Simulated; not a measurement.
# AgAu: energies, forces and stress near the listed structure

Aim: see how energy, forces, stress and gap of AgAu answer to further strains and shifts, distortions that keep the symmetry, other functionals. Nothing is relaxed unless a step says so.

Computed with an electronic-structure code (DFT PBEsol, scalar-relativistic, plane waves, PAW, unless a step's input says otherwise).

## (1) The structure to begin with

The structure is hexagonal, space group P-6m2 (No. 187). Conventional cell: a = 2.935 Å, b = 2.935 Å, c = 4.697 Å, α = 90.00°, β = 90.00°, γ = 120.00°. Around Ag (site symmetry -6m2) lie 6 Au at 2.90 Å and 6 Ag at 2.94 Å. Au (site symmetry -6m2) is surrounded by 6 Ag at 2.90 Å and 6 Au at 2.94 Å.

Coordinates:

```cif
data_structure
_symmetry_space_group_name_H-M 'P-6m2'
_symmetry_Int_Tables_number 187
_cell_length_a 2.9352
_cell_length_b 2.9352
_cell_length_c 4.6969
_cell_angle_alpha 90.000
_cell_angle_beta 90.000
_cell_angle_gamma 120.000
_cell_volume 35.04
loop_
_atom_site_label
_atom_site_type_symbol
_atom_site_symmetry_multiplicity
_atom_site_Wyckoff_symbol
_atom_site_fract_x
_atom_site_fract_y
_atom_site_fract_z
_atom_site_occupancy
Ag1 Ag 1 b 0.00000 0.00000 0.50000 1
Au1 Au 1 e 0.66667 0.33333 0.00000 1
```

The structure comes from the Materials Project (structure only).

## (2) A distortion of lower symmetry

Against the listed cell: strain xx, yy, zz, yz, xz, xy = -5.1, -5.1, +0.9, +0.0, +0.0, +0.0 %; atoms moved by 0.06 Å root mean square, at most 0.06 Å.

The input, input.yaml:

```yaml
crystal:
  lattice:
    - [2.7864417039, 0.0, 0.0]
    - [-1.393220852, 2.4131293018, 0.0]
    - [0.0, 0.0, 4.7407271741]
  atoms:
    - { symbol: Ag, position: [0.0, 0.0, 0.4872256306] }
    - { symbol: Au, position: [0.66666667, 0.33333333, 0.0127743694] }
basis:
  ecutwfc: 420
kpoints:
  mp_grid: { grid: [18, 18, 10] }
hamiltonian:
  xc: pbesol
scf:
  occupations: { method: gaussian, width: 0.1 }
output:
  forces: true
  stress: true
  eigenvalues: true
```

Started as:

```
dft run input.yaml --threads 1 --pin off --max-ram 1331MiB --backend cpu --events-out ev --progress --plain --runs-dir out
```

What it wrote, cut to the lines that bear on the results:

```text
Warning: RAYON_NUM_THREADS=1 ignored (pool sized by the plan → 1); use --threads N
[...]
Pseudopotentials: kind: paw
Pseudopotential: Ag, paw, valence charge 19, recommended cutoff 420 eV (normal), Ag.paw
Pseudopotential: Au, paw, valence charge 19, recommended cutoff 420 eV (normal), Au.paw
Functional definition: PBEsol
[...]
Crystal: 2 atoms, lattice volume = 31.877 Å³
Basis set: ecut = 420 eV, 627 PW (Γ), exchange–correlation on 40×40×64 points (8 copies of the dense FFT grid, shifted against one another)
Bands: 23, of which v1, the nominal top of the filled ones, is band 19 counted from 1 (18 counted from 0)
Symmetry: 6 space group operations
Space group: P3m1 (ITA 156), of the structure as read, at distance tolerance 3.2e-5 Å
k-points: 330 of 3240 (time reversal used)
[...]
SCF iter   1: F=—  HF=-20529.301182 eV  |F-HF|=—  |Δ(HF+E_count)|=         —  Δρ=9.18e-3  dr2=2.48e-2  ethr=1.77e-3  ⟨swp⟩=4.4  Hψ=28044  notcnv=0
[...]
SCF iter   7: F=-20529.294857 eV  HF=-20529.294857 eV  |F-HF|=4.52e-9  |Δ(HF+E_count)|=   3.32e-8  Δρ=4.23e-6  dr2=7.47e-9  ethr=2.63e-10  ⟨swp⟩=4.6  Hψ=25970  notcnv=0
[...]
SCF converged after 7 iterations
Free energy (F): -20529.294857 eV
[...]
E sigma→0 (E₀):  -20529.292001 eV
Entropy (-TS):   -0.005711 eV (-2.856 meV/atom)
Fermi energy:    20.573701 eV
[...]
--- Forces (eV/Å), atoms counted from 1 ---
  atom   1  Ag    -0.00000000     0.00000000     1.05152571
  atom   2  Au     0.00000000     0.00000000    -1.05151846
[...]
--- Stress (GPa, compression-positive) ---
       12.128013       0.000000      -0.000000
        0.000000      12.128013       0.000000
       -0.000000       0.000000       8.459887
  P = ⅓ Tr σ = 10.9053 GPa (109.053 kbar)
--- Band table (eV; the first three rows and the last of 330) ---
  k-point 0: bands = ["-85.1686", "-71.4876", "-36.5785", "-36.4561", "-36.4561", "-34.9693", "-34.9083", "-34.9083", "10.8244", "13.2024", "15.3088", "15.5717", "15.5717", "15.8671", "15.8671", "16.5944", "16.5944", "18.0011", "18.0011", "19.2810", "23.6789", "35.5782", "36.8243"]
[...]
```

Wall time 17 s (1 thread of an x86-64 CPU, shared host); peak memory 0.64 GiB.

Sizes of the forces (eV/Å): Ag1 1.05, Au2 1.05.

## (3) A change within the space group

Against the listed cell: strain xx, yy, zz, yz, xz, xy = -2.3, -2.3, -0.8, +0.0, +0.0, +0.0 %.

The input, input.yaml:

```yaml
crystal:
  lattice:
    - [2.8671587853, 0.0, 0.0]
    - [-1.4335793927, 2.4830323448, 0.0]
    - [0.0, 0.0, 4.6585313357]
  atoms:
    - { symbol: Ag, position: [0.0, 0.0, 0.5] }
    - { symbol: Au, position: [0.66666667, 0.33333333, 0.0] }
basis:
  ecutwfc: 420
kpoints:
  mp_grid: { grid: [18, 18, 10] }
hamiltonian:
  xc: pbesol
scf:
  occupations: { method: gaussian, width: 0.1 }
output:
  forces: true
  stress: true
  eigenvalues: true
```

Started as:

```
dft run input.yaml --threads 1 --pin off --max-ram 1331MiB --backend cpu --events-out ev --progress --plain --runs-dir out
```

What it wrote, cut to the lines that bear on the results:

```text
Warning: RAYON_NUM_THREADS=1 ignored (pool sized by the plan → 1); use --threads N
[...]
[... 4 set-up lines as earlier in the session ...]
[...]
Crystal: 2 atoms, lattice volume = 33.165 Å³
Basis set: ecut = 420 eV, 639 PW (Γ), exchange–correlation on 40×40×64 points (8 copies of the dense FFT grid, shifted against one another)
Bands: 23, of which v1, the nominal top of the filled ones, is band 19 counted from 1 (18 counted from 0)
Symmetry: 12 space group operations
Space group: P-6m2 (ITA 187), of the structure as read, at distance tolerance 3.2e-5 Å
k-points: 222 of 3240 (time reversal used)
[...]
SCF iter   1: F=—  HF=-20529.419156 eV  |F-HF|=—  |Δ(HF+E_count)|=         —  Δρ=8.87e-3  dr2=2.50e-2  ethr=1.77e-3  ⟨swp⟩=4.5  Hψ=18870  notcnv=0
[...]
SCF iter   7: F=-20529.413013 eV  HF=-20529.413013 eV  |F-HF|=6.10e-9  |Δ(HF+E_count)|=   5.24e-8  Δρ=5.24e-6  dr2=1.08e-8  ethr=2.63e-10  ⟨swp⟩=4.9  Hψ=18224  notcnv=0
[...]
SCF converged after 7 iterations
Free energy (F): -20529.413013 eV
[...]
E sigma→0 (E₀):  -20529.411085 eV
Entropy (-TS):   -0.003856 eV (-1.928 meV/atom)
Fermi energy:    19.450904 eV
[...]
--- Forces (eV/Å), atoms counted from 1 ---
  atom   1  Ag    -0.00000000     0.00000000     0.00000000
  atom   2  Au     0.00000000     0.00000000     0.00000000
[...]
--- Stress (GPa, compression-positive) ---
        1.791700       0.000000       0.000000
       -0.000000       1.791700       0.000000
        0.000000       0.000000       3.156164
  P = ⅓ Tr σ = 2.2465 GPa (22.465 kbar)
--- Band table (eV; the first three rows and the last of 222) ---
  k-point 0: bands = ["-86.0525", "-72.4077", "-37.4782", "-37.3569", "-37.3569", "-35.8990", "-35.8485", "-35.8485", "10.2076", "12.5746", "14.6854", "14.7419", "14.7419", "15.1301", "15.1301", "15.4601", "15.4601", "16.9638", "16.9638", "18.6945", "23.0980", "34.2828", "36.3492"]
[...]
```

Wall time 13 s (1 thread of an x86-64 CPU, shared host); peak memory 0.58 GiB.

## (4) Variant: mp_grid.grid [12, 12, 7], occupations.method cold, occupations.width 0.01, mixing.algorithm msr1, mixing.beta 0.9

Changes to input.yaml since step 3:

```diff
@@ -11,3 +11,3 @@
 kpoints:
-  mp_grid: { grid: [18, 18, 10] }
+  mp_grid: { grid: [12, 12, 7] }
 hamiltonian:
@@ -15,6 +15,7 @@
 scf:
-  occupations: { method: gaussian, width: 0.1 }
+  occupations: { method: cold, width: 0.01 }
+  mixing: { algorithm: msr1, beta: 0.9 }
 output:
   forces: true
+  eigenvalues: true
   stress: true
-  eigenvalues: true
```

Started as:

```
dft run input.yaml --threads 1 --pin off --max-ram 1331MiB --backend cpu --events-out ev --progress --plain --runs-dir out
```

What it wrote, cut to the lines that bear on the results:

```text
Warning: RAYON_NUM_THREADS=1 ignored (pool sized by the plan → 1); use --threads N
[...]
[... 4 set-up lines as earlier in the session ...]
[...]
Crystal: 2 atoms, lattice volume = 33.165 Å³
Basis set: ecut = 420 eV, 639 PW (Γ), exchange–correlation on 40×40×64 points (8 copies of the dense FFT grid, shifted against one another)
Bands: 23, of which v1, the nominal top of the filled ones, is band 19 counted from 1 (18 counted from 0)
[... 2 set-up lines as earlier in the session ...]
k-points: 76 of 1008 (time reversal used)
[...]
SCF iter   1: F=—  HF=-20529.396015 eV  |F-HF|=—  |Δ(HF+E_count)|=         —  Δρ=8.88e-3  dr2=2.64e-2  ethr=1.77e-3  ⟨swp⟩=4.9  Hψ=6820  notcnv=0
[...]
SCF iter   7: F=-20529.389675 eV  HF=-20529.389675 eV  |F-HF|=7.75e-10  |Δ(HF+E_count)|=   1.35e-7  S|Δr|=    0.00e0  Δρ=3.35e-6  dr2=2.31e-9  ethr=2.63e-10  ⟨swp⟩=2.9  Hψ=6310  notcnv=0
[...]
SCF converged after 7 iterations
Stability not checked: this state was not tested for a lower state beside it, because cold or Methfessel-Paxton smearing, or corrected tetrahedra, fill the levels in a way that the test cannot read (fill_not_monotonic; see scf.lower_state_search)
Free energy (F): -20529.389675 eV
[...]
E sigma→0 (E₀):  -20529.389660 eV
Entropy (-TS):   -0.000046 eV (-0.023 meV/atom)
Fermi energy:    19.489581 eV
[...]
--- Forces (eV/Å), atoms counted from 1 ---
  atom   1  Ag    -0.00000000     0.00000000     0.00000000
  atom   2  Au     0.00000000     0.00000000     0.00000000
[...]
--- Stress (GPa, compression-positive) ---
        2.748083      -0.000000       0.000000
       -0.000000       2.748083       0.000000
        0.000000       0.000000       2.015505
  P = ⅓ Tr σ = 2.5039 GPa (25.039 kbar)
--- Band table (eV; the first three rows and the last of 76) ---
[... band rows left out ...]
[...]
```

Wall time 5.3 s (1 thread of an x86-64 CPU, shared host); peak memory 0.48 GiB.

```tsv
run	ending	energy change	pressure (GPa)	gap (eV)	force (eV/Å)	cycles	time
step 3	converged	0	2.2	0.00	0.00	7	13 s
variant	converged	+10.7 meV/atom (σ→0)	2.5	0.00	0.00	7	5.3 s
```

Changing the k-point mesh, smearing and mixing moves the energy by +10.7 meV/atom (σ→0 values). More than one kind of setting changed, and this run alone doesn't tell their shares apart. Cost: 5.3 s against 13 s. These settings are too coarse to quote as the system's properties.

## (5) A change within the space group

Against the listed cell: strain xx, yy, zz, yz, xz, xy = +1.1, +1.1, -4.9, +0.0, +0.0, +0.0 %.

Changes to input.yaml since step 3:

```diff
@@ -2,5 +2,5 @@
   lattice:
-    - [2.8671587853, 0.0, 0.0]
-    - [-1.4335793927, 2.4830323448, 0.0]
-    - [0.0, 0.0, 4.6585313357]
+    - [2.9687742528, 0.0, 0.0]
+    - [-1.4843871265, 2.5710339211, 0.0]
+    - [0.0, 0.0, 4.4688703098]
   atoms:
```

Started as:

```
dft run input.yaml --threads 1 --pin off --max-ram 1331MiB --backend cpu --events-out ev --progress --plain --runs-dir out
```

What it wrote, cut to the lines that bear on the results:

```text
Warning: RAYON_NUM_THREADS=1 ignored (pool sized by the plan → 1); use --threads N
[...]
[... 4 set-up lines as earlier in the session ...]
[...]
Crystal: 2 atoms, lattice volume = 34.110 Å³
Basis set: ecut = 420 eV, 651 PW (Γ), exchange–correlation on 40×40×60 points (8 copies of the dense FFT grid, shifted against one another)
Bands: 23, of which v1, the nominal top of the filled ones, is band 19 counted from 1 (18 counted from 0)
[... 2 set-up lines as earlier in the session ...]
k-points: 222 of 3240 (time reversal used)
[...]
SCF iter   1: F=—  HF=-20529.364058 eV  |F-HF|=—  |Δ(HF+E_count)|=         —  Δρ=8.70e-3  dr2=2.39e-2  ethr=1.77e-3  ⟨swp⟩=4.5  Hψ=18893  notcnv=0
[...]
SCF iter   6: F=-20529.358221 eV  HF=-20529.358221 eV  |F-HF|=3.17e-10  |Δ(HF+E_count)|=   7.74e-8  Δρ=2.52e-6  dr2=1.01e-9  ethr=2.54e-10  ⟨swp⟩=2.7  Hψ=19153  notcnv=0
[...]
SCF converged after 6 iterations
Free energy (F): -20529.358221 eV
[...]
E sigma→0 (E₀):  -20529.356616 eV
Entropy (-TS):   -0.003210 eV (-1.605 meV/atom)
Fermi energy:    18.788594 eV
[...]
--- Forces (eV/Å), atoms counted from 1 ---
  atom   1  Ag     0.00000000    -0.00000000     0.00000000
  atom   2  Au     0.00000000     0.00000000     0.00000000
[...]
--- Stress (GPa, compression-positive) ---
       -3.805051      -0.000000       0.000000
       -0.000000      -3.805051       0.000000
        0.000000       0.000000       5.440214
  P = ⅓ Tr σ = -0.7233 GPa (-7.233 kbar)
--- Band table (eV; the first three rows and the last of 222) ---
  k-point 0: bands = ["-86.6723", "-73.0413", "-38.1162", "-37.9973", "-37.9973", "-36.5461", "-36.4987", "-36.4987", "9.7805", "12.1316", "14.1400", "14.1400", "14.4931", "14.5244", "14.5244", "14.6071", "14.6071", "16.2715", "16.2715", "18.7087", "23.2873", "33.0883", "35.6216"]
[...]
```

It took 12 s on 1 thread of an x86-64 CPU, shared host; peak memory 0.58 GiB.

## (6) Changed: mp_grid.grid [12, 12, 7]

Changes to input.yaml since step 5:

```diff
@@ -11,3 +11,3 @@
 kpoints:
-  mp_grid: { grid: [18, 18, 10] }
+  mp_grid: { grid: [12, 12, 7] }
 hamiltonian:
@@ -18,3 +18,3 @@
   forces: true
+  eigenvalues: true
   stress: true
-  eigenvalues: true
```

Started as:

```
dft run input.yaml --threads 1 --pin off --max-ram 1331MiB --backend cpu --events-out ev --progress --plain --runs-dir out
```

What it wrote, cut to the lines that bear on the results:

```text
Warning: RAYON_NUM_THREADS=1 ignored (pool sized by the plan → 1); use --threads N
[...]
[... 4 set-up lines as earlier in the session ...]
[...]
Crystal: 2 atoms, lattice volume = 34.110 Å³
Basis set: ecut = 420 eV, 651 PW (Γ), exchange–correlation on 40×40×60 points (8 copies of the dense FFT grid, shifted against one another)
Bands: 23, of which v1, the nominal top of the filled ones, is band 19 counted from 1 (18 counted from 0)
[... 2 set-up lines as earlier in the session ...]
k-points: 76 of 1008 (time reversal used)
[...]
SCF iter   1: F=—  HF=-20529.363929 eV  |F-HF|=—  |Δ(HF+E_count)|=         —  Δρ=8.60e-3  dr2=2.35e-2  ethr=1.77e-3  ⟨swp⟩=4.5  Hψ=6482  notcnv=0
[...]
SCF iter   6: F=-20529.358311 eV  HF=-20529.358311 eV  |F-HF|=1.61e-9  |Δ(HF+E_count)|=   4.28e-8  Δρ=4.06e-6  dr2=1.80e-9  ethr=1.22e-10  ⟨swp⟩=2.4  Hψ=5786  notcnv=0
[...]
SCF converged after 6 iterations
Free energy (F): -20529.358311 eV
[...]
E sigma→0 (E₀):  -20529.357421 eV
Entropy (-TS):   -0.001780 eV (-0.890 meV/atom)
Fermi energy:    18.805018 eV
[...]
--- Forces (eV/Å), atoms counted from 1 ---
  atom   1  Ag    -0.00000000    -0.00000000     0.00000000
  atom   2  Au     0.00000000     0.00000000     0.00000000
[...]
--- Stress (GPa, compression-positive) ---
       -3.250190      -0.000000       0.000000
       -0.000000      -3.250190       0.000000
        0.000000       0.000000       4.746332
  P = ⅓ Tr σ = -0.5847 GPa (-5.847 kbar)
--- Band table (eV; the first three rows and the last of 76) ---
  k-point 0: bands = ["-86.6575", "-73.0446", "-38.1074", "-37.9809", "-37.9809", "-36.5514", "-36.5010", "-36.5010", "9.7824", "12.1331", "14.1411", "14.1411", "14.4942", "14.5234", "14.5234", "14.6178", "14.6178", "16.2756", "16.2756", "18.7069", "23.2880", "33.0915", "35.6209"]
[...]
```

It took 4.6 s on 1 thread of an x86-64 CPU, shared host; peak memory 0.48 GiB.

```tsv
run	ending	energy change	pressure (GPa)	gap (eV)	force (eV/Å)	cycles	time
step 5	converged	0	-0.7	0.00	0.00	6	12 s
variant	converged	0.0 meV/atom	-0.6	0.00	0.00	6	4.6 s
```

Changing the k-point mesh hardly moves the energy: 0.0 meV/atom. Cost: 4.6 s against 12 s.

## (7) Functional and cell changed: r2SCAN

The change: strain xx, yy, zz, yz, xz, xy = +3.3, +3.3, +4.8, +0.0, +0.0, +0.0 %.

The input, input.yaml:

```yaml
crystal:
  lattice:
    - [3.0322619063, 0.0, 0.0]
    - [-1.5161309532, 2.6260158418, 0.0]
    - [0.0, 0.0, 4.9227322448]
  atoms:
    - { symbol: Ag, position: [0.0, 0.0, 0.5] }
    - { symbol: Au, position: [0.66666667, 0.33333333, 0.0] }
basis:
  ecutwfc: 500
kpoints:
  mp_grid: { grid: [18, 18, 10] }
hamiltonian:
  xc: r2scan
scf:
  occupations: { method: gaussian, width: 0.1 }
output:
  forces: true
  stress: true
  eigenvalues: true
  populations: true
```

Started as:

```
dft run input.yaml --threads 1 --pin off --max-ram 1331MiB --backend cpu --events-out ev --progress --plain --runs-dir out
```

What it wrote, cut to the lines that bear on the results:

```text
Warning: RAYON_NUM_THREADS=1 ignored (pool sized by the plan → 1); use --threads N
[...]
[... 1 set-up line as earlier in the session ...]
Pseudopotential: Ag, paw, valence charge 19, recommended cutoff 500 eV (meta_gga), Ag.paw
Pseudopotential: Au, paw, valence charge 19, recommended cutoff 500 eV (meta_gga), Au.paw
Functional definition: r2SCAN
[...]
Crystal: 2 atoms, lattice volume = 39.199 Å³
Basis set: ecut = 500 eV, 989 PW (Γ), exchange–correlation on 96×96×144 points (64 copies of the dense FFT grid, shifted against one another)
Bands: 23, of which v1, the nominal top of the filled ones, is band 19 counted from 1 (18 counted from 0)
[... 1 set-up line as earlier in the session ...]
Space group: P-6m2 (ITA 187), of the structure as read, at distance tolerance 3.4e-5 Å
k-points: 222 of 3240 (time reversal used)
[...]
SCF iter   1: F=—  HF=-20767.403315 eV  |F-HF|=—  |Δ(HF+E_count)|=         —  Δρ=1.36e-2  dr2=8.52e-2  dr2_τ=4.68e-3  ethr=1.77e-3  ⟨swp⟩=4.9  Hψ=19249  notcnv=0
[...]
SCF iter   8: F=-20767.387166 eV  HF=-20767.387166 eV  |F-HF|=1.68e-8  |Δ(HF+E_count)|=   1.33e-7  Δρ=1.04e-5  dr2=5.50e-8  dr2_τ=1.31e-9  ethr=2.63e-10  ⟨swp⟩=5.9  Hψ=20814  notcnv=0
[...]
SCF converged after 8 iterations
Free energy (F): -20767.387166 eV
[...]
E sigma→0 (E₀):  -20767.385699 eV
Entropy (-TS):   -0.002935 eV (-1.467 meV/atom)
Fermi energy:    15.698435 eV
[...]
--- Forces (eV/Å), atoms counted from 1 ---
  atom   1  Ag    -0.00000000     0.00000000     0.00000000
  atom   2  Au     0.00000000    -0.00000000    -0.00000000
[...]
--- Stress (GPa, compression-positive) ---
      -10.698842       0.000000      -0.000000
        0.000000     -10.698842       0.000000
       -0.000000       0.000000     -10.273165
  P = ⅓ Tr σ = -10.5569 GPa (-105.569 kbar)
--- Band table (eV; the first three rows and the last of 222) ---
[... band rows left out ...]
[...]
--- Löwdin populations: 2 sites ---
  site symbol       q [e]
     0     Ag     18.8318
     1     Au     18.9515
  spilling = 0.005702 (of n_electrons = 38.000000)
```

Run time: 39 s. Hardware: 1 thread of an x86-64 CPU, shared host; peak memory 0.72 GiB.

Per atom:

```tsv
atom	Löwdin electrons
Ag1	18.83
Au2	18.95
```

The Löwdin counts miss 0.22 of the 38 electrons, which the atomic orbitals do not span, so they are no charges.

## (8) A distortion of lower symmetry

Against the listed cell: strain xx, yy, zz, yz, xz, xy = -1.1, +3.6, +10.2, +0.9, -1.5, +4.0 %; atoms moved by 0.03 Å root mean square, at most 0.03 Å.

The input, input.yaml:

```yaml
crystal:
  lattice:
    - [2.9026743011, 0.1187568404, -0.0451428622]
    - [-1.3484907099, 2.5731701787, 0.0451437592]
    - [-0.0722383997, 0.0417085168, 5.1773514676]
  atoms:
    - { symbol: Ag, position: [0.0042489695, -0.0042489695, 0.4955677149] }
    - { symbol: Au, position: [0.6624177005, 0.3375822995, 0.0044322851] }
basis:
  ecutwfc: 420
kpoints:
  mp_grid: { grid: [14, 14, 8] }
hamiltonian:
  xc: pbesol
scf:
  occupations: { method: gaussian, width: 0.1 }
output:
  forces: true
  stress: true
  eigenvalues: true
```

Started as:

```
dft run input.yaml --threads 1 --pin off --max-ram 1331MiB --backend cpu --events-out ev --progress --plain --runs-dir out
```

What it wrote, cut to the lines that bear on the results:

```text
Warning: crystal.lattice misses the space group found at crystal.symmetry.tolerance 1.0e-5 in a digit that the deck types, which is why this is a warning: making the lattice exact moves one of its numbers by a whole unit of that number's last typed decimal, or more. The operation that it [...]
Warning: RAYON_NUM_THREADS=1 ignored (pool sized by the plan → 1); use --threads N
[...]
[... 4 set-up lines as earlier in the session ...]
[...]
Crystal: 2 atoms, lattice volume = 39.487 Å³
Basis set: ecut = 420 eV, 765 PW (Γ), exchange–correlation on 40×40×72 points (8 copies of the dense FFT grid, shifted against one another)
Bands: 23, of which v1, the nominal top of the filled ones, is band 19 counted from 1 (18 counted from 0)
Symmetry: 2 space group operations
Space group: Cm (ITA 8), of the structure as read, at distance tolerance 3.4e-5 Å
k-points: 429 of 1568 (time reversal used)
[...]
SCF iter   1: F=—  HF=-20529.089586 eV  |F-HF|=—  |Δ(HF+E_count)|=         —  Δρ=8.69e-3  dr2=2.95e-2  ethr=1.77e-3  ⟨swp⟩=4.7  Hψ=36490  notcnv=0
[...]
SCF iter   7: F=-20529.081941 eV  HF=-20529.081941 eV  |F-HF|=2.31e-8  |Δ(HF+E_count)|=   1.41e-7  Δρ=8.80e-6  dr2=3.94e-8  ethr=2.63e-10  ⟨swp⟩=5.5  Hψ=39121  notcnv=0
[...]
SCF converged after 7 iterations
Free energy (F): -20529.081941 eV
[...]
E sigma→0 (E₀):  -20529.080323 eV
Entropy (-TS):   -0.003235 eV (-1.617 meV/atom)
Fermi energy:    15.449779 eV
[...]
--- Forces (eV/Å), atoms counted from 1 ---
  atom   1  Ag     0.00814594    -0.00470306     0.08193346
  atom   2  Au    -0.00814812     0.00470432    -0.08192815
[...]
--- Stress (GPa, compression-positive) ---
      -13.058132      -0.605229       0.369978
       -0.605229     -13.756990      -0.213607
        0.369978      -0.213607     -14.783523
  P = ⅓ Tr σ = -13.8662 GPa (-138.662 kbar)
--- Band table (eV; the first three rows and the last of 429) ---
  k-point 0: bands = ["-89.7008", "-76.0685", "-41.0708", "-41.0471", "-41.0277", "-39.5434", "-39.5389", "-39.5386", "7.5383", "9.5448", "10.8432", "10.9663", "11.1014", "11.5880", "11.9275", "12.0329", "12.1054", "12.9690", "13.0724", "14.7772", "17.2484", "30.0484", "30.4212"]
[...]
```

Wall time 28 s (1 thread of an x86-64 CPU, shared host); peak memory 0.75 GiB.

## (9) All points side by side

| step | case | energy (meV/atom) | pressure (GPa) | largest force (eV/Å) | gap on the mesh (eV) |
| --- | --- | --- | --- | --- | --- |
| 2 | a distortion of lower symmetry | +0.0 | 10.9 | 1.05 | 0.00 |
| 3 | a change within the space group | -59.5 | 2.2 | 0.00 | 0.00 |
| 5 | a change within the space group | -32.3 | -0.7 | 0.00 | 0.00 |
| 7 | functional and cell changed: r2SCAN | n/a | -10.6 | 0.00 | 0.00 |
| 8 | a distortion of lower symmetry | +105.8* | -13.9 | 0.08 | 0.00 |

Energies are counted from step 2, with the smearing taken to zero; a star marks another k mesh, which can shift energies by itself, so starred rows don't rank against the others. Other atoms or functionals have another zero of energy (n/a). A gap of 0.00 means none on the mesh at this level.

Among the distorted cells of the listed formula and level the largest force, 1.05 eV/Å, comes in step 2, shared by 2 atoms. The pressure is 10.9 GPa in the smallest cell and -13.9 GPa in the largest; between them shape and moved atoms count too. The distorted cells of the listed formula and level show no gap on the mesh. The runs treat Au without spin-orbit coupling.
